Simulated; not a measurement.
# K3NbHOF7: field gradients as cell or settings change, part 2 of 4

More tests of how the quadrupolar parameters of K3NbHOF7 respond to changes of cell, atoms or settings. The cell is a structure deposited in the COD. Its positions were relaxed in an earlier run. Planned: equal xy, yz and zx shear strains of -1 %; a check of chi_scale with shift; atom 21 (F) moved by 0.15 Å; atom 19 (F) moved by 0.15 Å.

DFT, PBE, plane-wave PAW, default files, scalar-relativistic, as far as a step names no other.

**3. Trying other settings (scf.initial_density.chi_scale = 0.1, kpoints.mp_grid.shift = [0.5, 0.5, 0.5])**

Changes to input.yaml since step 2:

```diff
@@ -2,5 +2,5 @@
   lattice:
-    - [4.455125, -7.0471, 0.013025]
-    - [4.384875, 7.0029, -0.057225]
-    - [-0.4427211858, -0.0320456632, 6.8198081617]
+    - [4.42, -7.025, 0.0]
+    - [4.42, 7.025, 0.0]
+    - [-0.4086323608, 0.0, 6.8177649999]
   atoms:
@@ -33,5 +33,6 @@
 kpoints:
-  mp_grid: { grid: [3, 3, 3] }
+  mp_grid: { grid: [3, 3, 3], shift: [0.5, 0.5, 0.5] }
 scf:
   occupations: { method: fermi_dirac, width: 0.02 }
+  initial_density: { chi_scale: 0.1 }
 hamiltonian:
@@ -46 +47,5 @@
     contact_densities: true
+  write_density: true
+  write_potential: true
+  elf: true
+  volumetric_format: npy
```

Command:

```console
$ dft run input.yaml --threads 4 --pin off --max-ram 8192MiB --backend cpu --events-out ev --progress --plain --runs-dir out
```

Output:

```text
Warning: RAYON_NUM_THREADS=4 ignored (pool sized by the plan → 4); use --threads N
Nb: output.efg is read without spin–orbit coupling, which moves field gradients at and beside such atoms by some per cent and up to a factor of two; PAW files take it under magnetization.noncollinear and magnetization.spin_orbit
[... 12 set-up lines as earlier in the session ...]
Crystal: 26 atoms, lattice volume = 423.390 Å³
Basis set: ecut = 420 eV, 8253 PW (Γ), exchange–correlation on 120×120×96 points (8 copies of the dense FFT grid, shifted against one another)
Bands: 122, of which v1, the nominal top of the filled ones, is band 96 counted from 1 (95 counted from 0)
Symmetry: 4 space group operations
Space group: C2/c (ITA 15), of the structure as read, at distance tolerance 7.5e-5 Å
k-points: 10 of 27
[... 11 set-up lines as earlier in the session ...]
Initial density: superposition of atomic densities (chi_scale 0.1, normalization cell, long waves kept (reshape's long-wave potential 0.23 eV rms))
[... 2 set-up lines as earlier in the session ...]
SCF iter   1: F=—  HF=-30867.555892 eV  |F-HF|=—  |Δ(HF+E_count)|=         —  Δρ=1.26e-1  dr2=7.70e1  ethr=3.10e-3  ⟨swp⟩=7.8  Hψ=5440  notcnv=0  defer=77
preconditioner: auto → Resta (q_TF=auto, 2.391 Å⁻¹)  ε∞=3.5  [insulator: Δε(μ)=3.666 eV  Ē_g=14.583 eV  σ=0.020 eV  W_gap=1.00  n_scr=92 (ndim 8)  ℏωp=23.1 eV  f_vac=0.030  D(μ)=0.00/eV (n_scr^D=0)  ε∞_Penn≈3.5]
SCF iter   2: F=—  HF=-30848.236383 eV  |F-HF|=—  |Δ(HF+E_count)|=    1.93e1  Δρ=6.03e-2  dr2=1.22e1  ethr=3.10e-3  ⟨swp⟩=4.0  Hψ=2940  notcnv=0  defer=197
SCF iter   3: F=—  HF=-30845.292548 eV  |F-HF|=—  |Δ(HF+E_count)|=    2.94e0  Δρ=2.05e-2  dr2=3.89e0  ethr=3.10e-3  ⟨swp⟩=2.7  Hψ=2167  notcnv=0  defer=197
SCF iter   4: F=—  HF=-30844.564659 eV  |F-HF|=—  |Δ(HF+E_count)|=   7.28e-1  Δρ=2.36e-2  dr2=2.43e0  ethr=2.03e-3  ⟨swp⟩=3.0  Hψ=2190  notcnv=0  defer=200
SCF iter   5: F=—  HF=-30844.005363 eV  |F-HF|=—  |Δ(HF+E_count)|=   5.59e-1  Δρ=5.28e-3  dr2=1.67e-1  ethr=1.27e-3  ⟨swp⟩=2.0  Hψ=1760  notcnv=0  defer=200
SCF iter   6: F=—  HF=-30843.990028 eV  |F-HF|=—  |Δ(HF+E_count)|=   1.53e-2  Δρ=1.92e-3  dr2=1.36e-2  ethr=8.67e-5  ⟨swp⟩=2.4  Hψ=1985  notcnv=0  defer=200
SCF iter   7: F=—  HF=-30843.993030 eV  |F-HF|=—  |Δ(HF+E_count)|=   3.00e-3  Δρ=8.74e-4  dr2=2.76e-3  ethr=7.10e-6  ⟨swp⟩=3.0  Hψ=2334  notcnv=0  defer=200
SCF iter   8: F=—  HF=-30843.994052 eV  |F-HF|=—  |Δ(HF+E_count)|=   1.02e-3  Δρ=3.46e-4  dr2=5.18e-4  ethr=1.44e-6  ⟨swp⟩=2.4  Hψ=1980  notcnv=0  defer=200
SCF iter   9: F=—  HF=-30843.994151 eV  |F-HF|=—  |Δ(HF+E_count)|=   9.90e-5  Δρ=1.21e-4  dr2=8.28e-5  ethr=2.70e-7  ⟨swp⟩=2.0  Hψ=1469  notcnv=0  defer=200
SCF iter  10: F=—  HF=-30843.993796 eV  |F-HF|=—  |Δ(HF+E_count)|=   3.55e-4  Δρ=1.02e-4  dr2=2.79e-5  ethr=4.31e-8  ⟨swp⟩=2.0  Hψ=1960  notcnv=0  defer=200
SCF iter  11: F=—  HF=-30843.993792 eV  |F-HF|=—  |Δ(HF+E_count)|=   3.94e-6  Δρ=1.78e-5  dr2=1.28e-6  ethr=1.45e-8  ⟨swp⟩=2.9  Hψ=1852  notcnv=0  defer=200
SCF iter  12: F=—  HF=-30843.993793 eV  |F-HF|=—  |Δ(HF+E_count)|=   1.02e-6  Δρ=1.70e-5  dr2=1.01e-6  ethr=6.65e-10  ⟨swp⟩=3.0  Hψ=2088  notcnv=0  defer=200
SCF iter  13: F=—  HF=-30843.993793 eV  |F-HF|=—  |Δ(HF+E_count)|=   1.05e-7  Δρ=7.59e-6  dr2=2.32e-7  ethr=5.27e-10  ⟨swp⟩=2.0  Hψ=1700  notcnv=0  defer=200
SCF iter  14: F=-30843.993793 eV  HF=-30843.993793 eV  |F-HF|=9.72e-9  |Δ(HF+E_count)|=   9.42e-9  Δρ=1.80e-6  dr2=1.21e-8  ethr=5.21e-11  ⟨swp⟩=19.5  Hψ=10321  notcnv=0
SCF 1 converged in 14 iterations: F = -30843.993793 eV  dr2 = 1.21e-8
SCF converged after 14 iterations
Free energy (F): -30843.993793 eV
Harris-Foulkes:  -30843.993793 eV  (|F-HF|=9.72e-9)
Internal energy: -30843.993793 eV  (E = F + TS)
E sigma→0 (E₀):  -30843.993793 eV
Fermi energy:    3.539120 eV
--- Per-component energies (eV) ---
  E_band       = -1797.358209
  E_kinetic    = 5582.536109
  E_local      = -16541.129258  (includes V_loc(G=0)·N_el)
  E_nonlocal   = 1429.963575
  E_hartree    = 6087.205916
  E_xc         = -2449.326519
  E_vxc        = -3063.596779  (∫ρ·V_xc dr)
  E_paw        = -13957.416473  (= ΣΔE_a)
  E_vpaw       = -1379.575053  (= ΣTr[D̂ρ^β])
  E_aug_tail   = 0.031992  (compensation charges beyond the density's cutoff)
  E_ewald      = -10995.859134
  E_smearing   = -0.000000  (= −TS)
  E_closure    = 0.000000  (closes the sum)
  Σ components = -30843.993793   (vs F -30843.993793, Δ=0.00e0)
--- Forces (eV/Å), atoms counted from 1 ---
  atom   1  K      0.00113704     0.00038363    -0.00022516
  atom   2  K     -0.00113704     0.00038363     0.00022516
  atom   3  K     -0.00113704    -0.00038363     0.00022516
  atom   4  K      0.00113704    -0.00038363    -0.00022516
  atom   5  K     -0.00000000    -0.00031890     0.00000000
  atom   6  K      0.00000000     0.00031890     0.00000000
  atom   7  Nb    -0.00000000     0.00840229     0.00000000
  atom   8  Nb     0.00000000    -0.00840229     0.00000000
  atom   9  H     -0.00000000    -0.00000000     0.00000000
  atom  10  H      0.00000000     0.00000000     0.00000000
  atom  11  O     -0.00000000    -0.00641367     0.00000000
  atom  12  O      0.00000000     0.00641367     0.00000000
  atom  13  F     -0.00076050     0.00054119     0.00017423
  atom  14  F      0.00076050     0.00054119    -0.00017423
  atom  15  F      0.00076050    -0.00054119    -0.00017423
  atom  16  F     -0.00076050    -0.00054119     0.00017423
  atom  17  F      0.00000000     0.00012256     0.00000000
  atom  18  F     -0.00000000    -0.00012256     0.00000000
  atom  19  F     -0.00009304    -0.00125731    -0.00133658
  atom  20  F      0.00009304    -0.00125731     0.00133658
  atom  21  F      0.00009304     0.00125731     0.00133658
  atom  22  F     -0.00009304     0.00125731    -0.00133658
  atom  23  F     -0.00092436    -0.00102620     0.00032888
  atom  24  F      0.00092436    -0.00102620    -0.00032888
  atom  25  F      0.00092436     0.00102620    -0.00032888
  atom  26  F     -0.00092436     0.00102620     0.00032888
  max |Σ_I F_I| component: 2.17e-19 eV/Å
--- Stress (GPa, compression-positive) ---
        1.507597       0.000000      -0.084673
        0.000000       1.447308      -0.000000
       -0.084673      -0.000000       1.668897
  P = ⅓ Tr σ = 1.5413 GPa (15.413 kbar)
--- PAW observables at the nuclei: V_zz in 10²¹ V/m², potentials from the cell's mean, atoms counted from 1 ---
  atom   1  K  V_zz =    -1.337354   η = 0.0818   by run symmetry: allowed   C_q = -1.9499 MHz
            electrostatic potential = -2064.114795 V   contact ρ = 34766.458681 e/Å³
  atom   2  K  V_zz =    -1.337354   η = 0.0818   by run symmetry: allowed   C_q = -1.9499 MHz
            electrostatic potential = -2064.114795 V   contact ρ = 34766.458681 e/Å³
  atom   3  K  V_zz =    -1.337354   η = 0.0818   by run symmetry: allowed   C_q = -1.9499 MHz
            electrostatic potential = -2064.114795 V   contact ρ = 34766.458681 e/Å³
  atom   4  K  V_zz =    -1.337354   η = 0.0818   by run symmetry: allowed   C_q = -1.9499 MHz
            electrostatic potential = -2064.114795 V   contact ρ = 34766.458681 e/Å³
  atom   5  K  V_zz =    +1.197260   η = 0.5170   by run symmetry: allowed   C_q = +1.7457 MHz
            electrostatic potential = -2063.889453 V   contact ρ = 34766.407975 e/Å³
  atom   6  K  V_zz =    +1.197260   η = 0.5170   by run symmetry: allowed   C_q = +1.7457 MHz
            electrostatic potential = -2063.889453 V   contact ρ = 34766.407975 e/Å³
  atom   7  Nb V_zz =   -15.650071   η = 0.1436   by run symmetry: allowed   C_q = +121.0935 MHz
            electrostatic potential = -6127.077512 V   contact ρ = 540930.517808 e/Å³
  atom   8  Nb V_zz =   -15.650071   η = 0.1436   by run symmetry: allowed   C_q = +121.0935 MHz
            electrostatic potential = -6127.077512 V   contact ρ = 540930.517808 e/Å³
  atom   9  H  V_zz =    +0.846356   η = 0.1861   by run symmetry: allowed   C_q = +0.0585 MHz
            electrostatic potential = -35.287059 V   contact ρ = 2.169424 e/Å³
  atom  10  H  V_zz =    +0.846356   η = 0.1861   by run symmetry: allowed   C_q = +0.0585 MHz
            electrostatic potential = -35.287059 V   contact ρ = 2.169424 e/Å³
  atom  11  O  V_zz =    -5.312616   η = 0.0486   by run symmetry: allowed   C_q = +3.2860 MHz
            electrostatic potential = -618.892832 V   contact ρ = 2160.043660 e/Å³
  atom  12  O  V_zz =    -5.312616   η = 0.0486   by run symmetry: allowed   C_q = +3.2860 MHz
            electrostatic potential = -618.892832 V   contact ρ = 2160.043660 e/Å³
  atom  13  F  V_zz =   +10.431750   η = 0.0959   by run symmetry: allowed
            electrostatic potential = -735.384320 V   contact ρ = 3126.800596 e/Å³
  atom  14  F  V_zz =   +10.431750   η = 0.0959   by run symmetry: allowed
            electrostatic potential = -735.384320 V   contact ρ = 3126.800596 e/Å³
  atom  15  F  V_zz =   +10.431750   η = 0.0959   by run symmetry: allowed
            electrostatic potential = -735.384320 V   contact ρ = 3126.800596 e/Å³
  atom  16  F  V_zz =   +10.431750   η = 0.0959   by run symmetry: allowed
            electrostatic potential = -735.384320 V   contact ρ = 3126.800596 e/Å³
  atom  17  F  V_zz =    +2.372485   η = 0.0540   by run symmetry: allowed
            electrostatic potential = -735.821981 V   contact ρ = 3127.344547 e/Å³
  atom  18  F  V_zz =    +2.372485   η = 0.0540   by run symmetry: allowed
            electrostatic potential = -735.821981 V   contact ρ = 3127.344547 e/Å³
  atom  19  F  V_zz =    +5.056582   η = 0.7441   by run symmetry: allowed
            electrostatic potential = -734.524093 V   contact ρ = 3127.513851 e/Å³
  atom  20  F  V_zz =    +5.056582   η = 0.7441   by run symmetry: allowed
            electrostatic potential = -734.524093 V   contact ρ = 3127.513851 e/Å³
  atom  21  F  V_zz =    +5.056582   η = 0.7441   by run symmetry: allowed
            electrostatic potential = -734.524093 V   contact ρ = 3127.513851 e/Å³
  atom  22  F  V_zz =    +5.056582   η = 0.7441   by run symmetry: allowed
            electrostatic potential = -734.524093 V   contact ρ = 3127.513851 e/Å³
  atom  23  F  V_zz =    +4.887019   η = 0.8127   by run symmetry: allowed
            electrostatic potential = -734.566643 V   contact ρ = 3127.654884 e/Å³
  atom  24  F  V_zz =    +4.887019   η = 0.8127   by run symmetry: allowed
            electrostatic potential = -734.566643 V   contact ρ = 3127.654884 e/Å³
  atom  25  F  V_zz =    +4.887019   η = 0.8127   by run symmetry: allowed
            electrostatic potential = -734.566643 V   contact ρ = 3127.654884 e/Å³
  atom  26  F  V_zz =    +4.887019   η = 0.8127   by run symmetry: allowed
            electrostatic potential = -734.566643 V   contact ρ = 3127.654884 e/Å³
--- Band table (eV; the first three rows and the last of 10) ---
  k-point 0: bands = ["-52.5090", "-52.5090", "-28.8648", "-28.8647", "-28.8342", "-28.8340", "-28.7669", "-28.7667", "-24.9104", "-24.9077", "-24.6769", "-24.6697", "-24.6691", "-24.6629", "-19.7360", "-19.7308", "-19.6744", "-19.6655", "-19.6593", "-19.6516", "-19.1458", "-19.1443", "-19.0754", "-19.0754", "-18.4981", "-18.4836", "-18.2010", "-18.2008", "-13.0525", "-13.0088", "-8.4702", "-8.4676", "-8.4509", "-8.4319", "-8.4181", "-8.4112", "-8.2373", "-8.2226", "-8.2181", "-8.2120", "-8.2082", "-8.2016", "-8.2011", "-8.1814", "-8.1750", "-8.1581", "-8.1125", "-8.1010", "-3.7733", "-3.7351", "-2.7561", "-2.7214", "-2.3874", "-2.3765", "-2.0698", "-2.0136", "-1.7370", "-1.7195", "-1.7037", "-1.6544", "-1.2993", "-1.2365", "-1.1072", "-1.0183", "-0.9593", "-0.9408", "-0.7855", "-0.7096", "-0.7051", "-0.6395", "-0.6328", "-0.5262", "-0.4869", "-0.4278", "-0.3448", "-0.1999", "-0.1922", "-0.1704", "-0.1195", "0.0325", "0.2764", "0.2814", "0.3165", "0.3659", "0.4074", "0.5444", "0.6067", "0.6188", "0.6967", "0.7163", "1.0111", "1.0614", "1.0994", "1.2107", "1.2854", "1.3425", "5.7632", "5.7828", "6.8194", "6.8699", "6.9153", "6.9920", "8.3585", "9.0682", "9.2838", "9.6931", "9.9640", "10.2186", "10.5568", "10.8220", "10.9588", "11.2563", "11.4946", "11.5167", "11.6467", "11.7084", "11.7519", "11.8543", "11.9392", "12.0847", "12.1819", "12.3441"]
  k-point 1: bands = ["-52.5090", "-52.5090", "-28.8652", "-28.8644", "-28.8344", "-28.8342", "-28.7668", "-28.7668", "-24.9087", "-24.9087", "-24.6728", "-24.6725", "-24.6667", "-24.6662", "-19.7194", "-19.7067", "-19.6658", "-19.6621", "-19.6607", "-19.6417", "-19.1811", "-19.1790", "-19.0953", "-19.0562", "-18.4909", "-18.4908", "-18.2013", "-18.2007", "-13.0309", "-13.0307", "-8.4660", "-8.4595", "-8.4448", "-8.4366", "-8.4134", "-8.4115", "-8.2298", "-8.2288", "-8.2176", "-8.2166", "-8.2076", "-8.2064", "-8.1872", "-8.1773", "-8.1734", "-8.1657", "-8.1068", "-8.1066", "-3.7554", "-3.7549", "-2.6680", "-2.6151", "-2.3329", "-2.2879", "-2.0391", "-1.9816", "-1.7876", "-1.7634", "-1.7261", "-1.7149", "-1.2359", "-1.2325", "-1.2059", "-1.1582", "-1.0263", "-1.0118", "-0.8689", "-0.7387", "-0.6342", "-0.6101", "-0.5757", "-0.5670", "-0.4871", "-0.4580", "-0.2511", "-0.1801", "-0.1716", "-0.1580", "-0.1385", "-0.0949", "0.2759", "0.2760", "0.3767", "0.3958", "0.4294", "0.4444", "0.6069", "0.6178", "0.6835", "0.6879", "1.0742", "1.0790", "1.0905", "1.1011", "1.3188", "1.3210", "5.7668", "5.7833", "6.8645", "6.8702", "6.8956", "6.9081", "9.0553", "9.3638", "9.3775", "9.5343", "10.1523", "10.1604", "10.6208", "10.6551", "10.8499", "10.9154", "11.3898", "11.4697", "11.7091", "11.7499", "11.8232", "11.8645", "11.9680", "12.0569", "12.1706", "12.2356"]
  k-point 2: bands = ["-52.5090", "-52.5090", "-28.8651", "-28.8644", "-28.8341", "-28.8341", "-28.7669", "-28.7667", "-24.9104", "-24.9077", "-24.6768", "-24.6700", "-24.6693", "-24.6626", "-19.7395", "-19.7297", "-19.6778", "-19.6698", "-19.6525", "-19.6471", "-19.1459", "-19.1448", "-19.0948", "-19.0566", "-18.4981", "-18.4836", "-18.2012", "-18.2007", "-13.0526", "-13.0087", "-8.4700", "-8.4663", "-8.4572", "-8.4294", "-8.4154", "-8.4113", "-8.2381", "-8.2218", "-8.2197", "-8.2135", "-8.2113", "-8.2018", "-8.1886", "-8.1858", "-8.1700", "-8.1617", "-8.1145", "-8.1023", "-3.7731", "-3.7345", "-2.7431", "-2.7377", "-2.3881", "-2.3728", "-2.0709", "-1.9801", "-1.7565", "-1.7462", "-1.7096", "-1.6488", "-1.3041", "-1.2328", "-1.0885", "-1.0556", "-0.9933", "-0.9245", "-0.7893", "-0.7055", "-0.6878", "-0.6225", "-0.5771", "-0.5068", "-0.5023", "-0.4560", "-0.3463", "-0.2598", "-0.1709", "-0.1558", "-0.0958", "0.0353", "0.2721", "0.2769", "0.3135", "0.3788", "0.4175", "0.5442", "0.6050", "0.6081", "0.6920", "0.7047", "1.0105", "1.0682", "1.0932", "1.2156", "1.2813", "1.3411", "5.7707", "5.7749", "6.8217", "6.8723", "6.9175", "6.9881", "8.3148", "9.0747", "9.2070", "9.7542", "10.0432", "10.2778", "10.6126", "10.9443", "11.0233", "11.1838", "11.3848", "11.5250", "11.5965", "11.6177", "11.7434", "11.7982", "11.9260", "12.1781", "12.2001", "12.3052"]
  k-point 9: bands = ["-52.5090", "-52.5090", "-28.8648", "-28.8648", "-28.8343", "-28.8343", "-28.7668", "-28.7668", "-24.9087", "-24.9087", "-24.6745", "-24.6745", "-24.6648", "-24.6648", "-19.7093", "-19.7093", "-19.6634", "-19.6634", "-19.6473", "-19.6473", "-19.1796", "-19.1796", "-19.0852", "-19.0852", "-18.4910", "-18.4910", "-18.2020", "-18.2020", "-13.0264", "-13.0264", "-8.4543", "-8.4543", "-8.4357", "-8.4357", "-8.4118", "-8.4118", "-8.2298", "-8.2298", "-8.2198", "-8.2198", "-8.2053", "-8.2053", "-8.1932", "-8.1932", "-8.1502", "-8.1502", "-8.1300", "-8.1300", "-3.7551", "-3.7551", "-2.6980", "-2.6980", "-2.3299", "-2.3299", "-2.0386", "-2.0386", "-1.7481", "-1.7481", "-1.6577", "-1.6577", "-1.2494", "-1.2494", "-1.1618", "-1.1618", "-0.9807", "-0.9807", "-0.7468", "-0.7468", "-0.6347", "-0.6347", "-0.5795", "-0.5795", "-0.4598", "-0.4598", "-0.2128", "-0.2128", "-0.1588", "-0.1588", "-0.1260", "-0.1260", "0.2716", "0.2716", "0.3920", "0.3920", "0.4169", "0.4169", "0.5916", "0.5916", "0.6957", "0.6957", "1.0671", "1.0671", "1.0910", "1.0910", "1.2557", "1.2557", "5.7698", "5.7698", "6.8739", "6.8739", "6.9412", "6.9412", "9.2125", "9.2125", "9.5941", "9.5941", "10.0408", "10.0408", "10.7823", "10.7823", "11.0175", "11.0175", "11.2083", "11.2083", "11.6204", "11.6204", "11.9097", "11.9097", "11.9991", "11.9991", "12.1957", "12.1957"]
--- Löwdin populations: 26 sites ---
  site symbol       q [e]
     0      K      8.1605
     1      K      8.1605
     2      K      8.1605
     3      K      8.1605
     4      K      8.1490
     5      K      8.1490
     6     Nb     11.2344
     7     Nb     11.2344
     8      H      0.5799
     9      H      0.5799
    10      O      6.5462
    11      O      6.5462
    12      F      7.5931
    13      F      7.5931
    14      F      7.5931
    15      F      7.5931
    16      F      7.5997
    17      F      7.5997
    18      F      7.5066
    19      F      7.5066
    20      F      7.5066
    21      F      7.5066
    22      F      7.4926
    23      F      7.4926
    24      F      7.4926
    25      F      7.4926
  spilling = 0.004013 (of n_electrons = 192.000000)
```

It took 11 s on 4 threads of an x86-64 CPU, shared host; peak memory 1.6 GiB.

At the end: gap on the mesh 4.40 eV, largest force 0.008 eV/Å, pressure 1.5 GPa.

Against step 1 (V_zz in 10²¹ V/m²):

```
site          atoms  V_zz, PBE relaxed  V_zz, new settings  η, PBE relaxed  η, new settings
  K1     1, 2, 3, …              -1.34               -1.34            0.08             0.08
  K5           5, 6               1.20                1.20            0.52             0.52
  Nb           7, 8             -15.65              -15.65            0.14             0.14
   H          9, 10               0.85                0.85            0.19             0.19
   O         11, 12              -5.31               -5.31            0.05             0.05
 F13  13, 14, 15, …              10.43               10.43            0.10             0.10
 F17         17, 18               2.37                2.37            0.05             0.05
 F19  19, 20, 21, …               5.06                5.06            0.74             0.74
 F23  23, 24, 25, …               4.89                4.89            0.81             0.81
```

The sizes of the gradients above 0.15 moved by less than 0.1 % at any site. The free energy stayed within 0.1 meV/atom.

Density in a lattice plane of the grid's cell (edges 8.30 and 8.30 Å, at 0.250 of the third edge), which holds K and Nb and O and F.

Values in e/Å³, 12 rows by 12 columns:
```
 4.49  2.79  2.45  1.98  0.43  0.15  0.03  0.56  3.46  2.20  0.13  0.36
 0.51  2.45  4.34  2.57  0.19  0.12  0.09  1.81  3.88  0.90  0.05  0.17
 0.22  1.98  2.57  0.72  3.74  0.78  0.09  0.47  0.43  0.05  0.01  0.05
 1.34  0.43  0.19  3.74 10.13  0.42  0.03  0.03  0.03  0.01  0.02  0.30
 1.96  0.15  0.12  0.78  0.41  0.04  0.01  0.02  0.02  0.02  0.09  1.60
 0.13  0.03  0.09  0.09  0.03  0.01  0.01  0.03  0.11  0.16  0.11  0.33
 0.03  0.56  1.81  0.47  0.03  0.02  0.03  0.46  2.67  1.39  0.08  0.03
 0.25  3.46  3.89  0.43  0.03  0.02  0.11  2.67  4.20  1.08  0.03  0.02
 0.43  2.19  0.89  0.05  0.01  0.02  0.16  1.39  1.07  0.10  0.03  0.04
 0.08  0.13  0.05  0.01  0.02  0.09  0.11  0.08  0.03  0.03  0.04  0.03
 0.11  0.36  0.17  0.05  0.30  1.59  0.33  0.03  0.02  0.04  0.03  0.02
 1.95  4.49  0.51  0.22  1.34  1.95  0.13  0.03  0.25  0.43  0.08  0.11
```
Columns run along the first of these edges and rows up along the second, over one cell in 12 and 12 even steps from the bottom left corner. Atoms in the plane (fractional): K at (0.66, 0.34), Nb at (0.17, 0.83), O at (0.04, 0.96), F at (0.32, 0.68).

ELF in the same plane.

Values, 12 rows by 12 columns:
```
0.71 0.68 0.60 0.63 0.24 0.23 0.01 0.73 0.82 0.87 0.12 0.66
0.62 0.60 0.09 0.73 0.10 0.21 0.03 0.87 0.79 0.82 0.02 0.53
0.09 0.62 0.73 0.30 0.78 0.73 0.03 0.70 0.64 0.10 0.01 0.05
0.76 0.24 0.10 0.78 0.65 0.64 0.01 0.01 0.01 0.01 0.03 0.55
0.80 0.23 0.21 0.73 0.64 0.10 0.00 0.01 0.02 0.01 0.23 0.80
0.43 0.01 0.03 0.03 0.01 0.00 0.00 0.01 0.22 0.30 0.05 0.62
0.02 0.73 0.87 0.71 0.01 0.02 0.01 0.65 0.86 0.86 0.06 0.03
0.60 0.82 0.80 0.64 0.01 0.02 0.22 0.86 0.61 0.84 0.02 0.01
0.72 0.87 0.82 0.10 0.01 0.01 0.30 0.86 0.84 0.14 0.01 0.01
0.13 0.12 0.02 0.01 0.03 0.23 0.05 0.06 0.02 0.01 0.01 0.01
0.33 0.66 0.53 0.05 0.56 0.80 0.62 0.03 0.01 0.01 0.01 0.01
0.88 0.71 0.62 0.09 0.75 0.80 0.43 0.02 0.60 0.71 0.13 0.33
```
Columns run along the first of these edges and rows up along the second, over one cell in 12 and 12 even steps from the bottom left corner. Atoms in the plane (fractional): K at (0.66, 0.34), Nb at (0.17, 0.83), O at (0.04, 0.96), F at (0.32, 0.68).

Both are smooth fields of the valence electrons: close to the nuclei they are not physical.

Outside the cores ELF peaks at 0.88 beside O, off the lines to its neighbours, 0.6 Å from O; 0.84 in the shell around F, 0.6 Å from F; 0.82 beside F, off the lines to its neighbours, 0.6 Å from F.

(Continued in part 3 of 4.)
